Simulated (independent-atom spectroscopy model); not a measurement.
**Y2Al9Co3: what X-rays and electrons would show**

What would one expect for Y2Al9Co3? Wanted: its fluorescence spectrum, its thin-foil X-ray spectrum and its electron mean free paths.

Method: independent atoms, textbook formulas over atomic cross sections; no chemical shifts or fine structure; level and line energies, yields and scattering factors come from tables; computed with independent-atom spectroscopy model, version 2.

### 1 What is given

| Property | Result |
| --- | --- |
| formula | Y2Al9Co3 |
| density | 4.473 g/cm³ (from a DFT-relaxed cell) |
| molar mass | 597.45 g/mol |
| atoms per volume | 63.1 per nm³ |

```csv
element,atoms (%),mass (%)
Y,14.3,29.8
Al,64.3,40.6
Co,21.4,29.6
```

### 2 XRF spectrum

Model: primary fluorescence of a thick sample under monochromatic X-rays (Sherman equation, cascade cross sections of xraylib); no secondary enhancement or detector response; lines over 1 keV and 0.3 percent, close pairs merged; depth is the 1/e depth of the way in and out.

The inputs of this calculation:

```json
{
  "elements": ["Y", "Al", "Co"],
  "counts": [2, 9, 3],
  "density": 4.473,
  "photon_energy": 17.479,
  "incidence_angle": 45,
  "take_off_angle": 45
}
```

Units: density in g/cm³, photon_energy in keV, incidence_angle in degrees, take_off_angle in degrees.

The script writes no log. Its result record:

```text
{
  "status": "converged",
  "line_element": ["Co", "Co", "Y", "Y", "Y"],
  "line_name": ["Ka1+2", "Kb1+3", "Ka1+2", "Kb1+3", "Kb2"],
  "line_energy [keV]": [6.9252, 7.6494, 14.933, 16.734, 17.013],
  "line_intensity [% of strongest]": [11.827, 1.9253, 100.0, 18.068, 2.5046],
  "line_depth [um]": [10.701, 12.896, 22.093, 24.775, 25.144]
}
```

Spectrum (XRF); heights are relative areas.

```
Co Kα1+2 6.925      11.8 ####
Co Kβ1+3 7.649      1.93 #
 Y Kα1+2 14.93       100 ################################
 Y Kβ1+3 16.73      18.1 ######
   Y Kβ2 17.01      2.50 #
```
(% of the strongest)

### 3 X-ray lines from a thin foil

Model: thin-foil X-ray emission: photons = atoms x relativistic binary-encounter-Bethe cross section (averaged denominator) with Coster-Kronig feeding x tabulated yield and branching; no absorption or detector response; main K, L (from Ca) and M (from Gd) lines over 0.5 percent, close pairs merged.

The inputs of this calculation:

```json
{
  "elements": ["Y", "Al", "Co"],
  "counts": [2, 9, 3],
  "density": 4.473,
  "beam_energy": 200.0,
  "range_end": 40
}
```

Units: density in g/cm³, beam_energy in keV, range_end in keV.

The script writes no log. Its result record:

```text
{
  "status": "converged",
  "line_element": ["Co", "Co", "Co", "Co", "Co", "Al", "Al", "Y", "Y", "Y", "Y", "Co", "Co", "Y", "Y"],
  "line_name": ["Ll", "Ln", "La1+2", "Lb1", "Lb3+4", "Ka1+2", "Kb1+3", "Ll", "La1+2", "Lb1", "Lb3+4", "Ka1+2", "Kb1+3", "Ka1+2", "Kb1+3"],
  "line_energy [keV]": [0.6779, 0.6929, 0.7757, 0.7907, 0.8661, 1.4867, 1.5541, 1.6864, 1.9224, 1.9959, 2.0678, 6.9252, 7.6494, 14.933, 16.734],
  "line_intensity [% of strongest]": [2.9751, 0.79214, 33.898, 9.6977, 1.8768, 100.0, 1.3212, 1.109, 28.238, 12.042, 1.7917, 40.794, 5.5108, 15.717, 2.5323]
}
```

Spectrum (EDX); heights are relative areas.

```
   Co Lℓ 0.6779      2.98 #
   Co Lη 0.6929     0.792 
Co Lα1+2 0.7757      33.9 ###########
  Co Lβ1 0.7907      9.70 ###
Co Lβ3+4 0.8661      1.88 #
 Al Kα1+2 1.487       100 ################################
 Al Kβ1+3 1.554      1.32 
     Y Lℓ 1.686      1.11 
  Y Lα1+2 1.922      28.2 #########
    Y Lβ1 1.996      12.0 ####
  Y Lβ3+4 2.068      1.79 #
 Co Kα1+2 6.925      40.8 #############
 Co Kβ1+3 7.649      5.51 ##
  Y Kα1+2 14.93      15.7 #####
  Y Kβ1+3 16.73      2.53 #
```
(% of the strongest)

### 4 Electron mean free paths

Model: electron mean free paths: inelastic by TPP-2M with the stated gap parameter, elastic and transport from Dirac partial-wave cross sections of free atoms, attenuation length as the inelastic path times 1 - 0.738 albedo.

The inputs of this calculation:

```json
{
  "elements": ["Y", "Al", "Co"],
  "counts": [2, 9, 3],
  "density": 4.473,
  "electron_energy": [201.0, 700.0, 1000.0, 1220.0, 1400.0, 3000.0, 5000.0, 10000.0],
  "valence_electrons": 60,
  "tpp_gap_parameter": 0.0
}
```

Units: density in g/cm³, electron_energy in eV, tpp_gap_parameter in eV.

The script writes no log. Its result record:

```text
{
  "status": "converged",
  "inelastic [nm]": [0.69561, 1.5875, 2.0752, 2.4187, 2.6928, 4.9623, 7.5685, 13.582],
  "elastic [nm]": [0.37547, 0.7933, 0.99547, 1.1349, 1.2424, 2.1053, 3.0697, 5.2606],
  "transport [nm]": [1.225, 4.8065, 7.6809, 10.128, 12.261, 37.608, 83.339, 255.88],
  "albedo": [0.36218, 0.24828, 0.21271, 0.19277, 0.18008, 0.11657, 0.083255, 0.050405],
  "attenuation_length [nm]": [0.50968, 1.2966, 1.7494, 2.0746, 2.335, 4.5354, 7.1035, 13.077],
  "plasmon_energy [eV]": 19.305
}
```

```csv
energy (eV),inelastic (nm),elastic (nm),transport (nm),3 × attenuation length (nm)
201.0,0.696,0.375,1.23,1.53
700.0,1.59,0.793,4.81,3.89
1000,2.08,0.995,7.68,5.25
1220,2.42,1.13,10.1,6.22
1400,2.69,1.24,12.3,7.00
3000,4.96,2.11,37.6,13.6
5000,7.57,3.07,83.3,21.3
10000,13.6,5.26,256,39.2
```

### 5 Summary of results

```
                    quantity                value
 strongest fluorescence line   Y Kα1+2, 14.93 keV
          depth of that line              22.1 μm
    strongest thin-foil line  Al Kα1+2, 1.487 keV
   inelastic path at 1000 eV              2.08 nm
    attenuation length there              1.75 nm
free-electron plasmon energy              19.3 eV
```

**Reading.** The strongest feature of the fluorescence is Y Kα1+2 at 14.93 keV. With 14 % of the atoms, Y carries 90 % of the listed signal. Al shows nothing within the model's range and threshold. In the thin-foil spectrum the strongest is Al Kα1+2 at 1.487 keV; Al gives 39 % of the summed signal with 64 % of the atoms. Three attenuation lengths at 1000 eV make 5.2 nm, the depth that gives 95 % of the signal at normal exit. Above that the inelastic path grows about as energy to the power 0.82. These are estimates from free-atom data; close to edges a real sample differs.
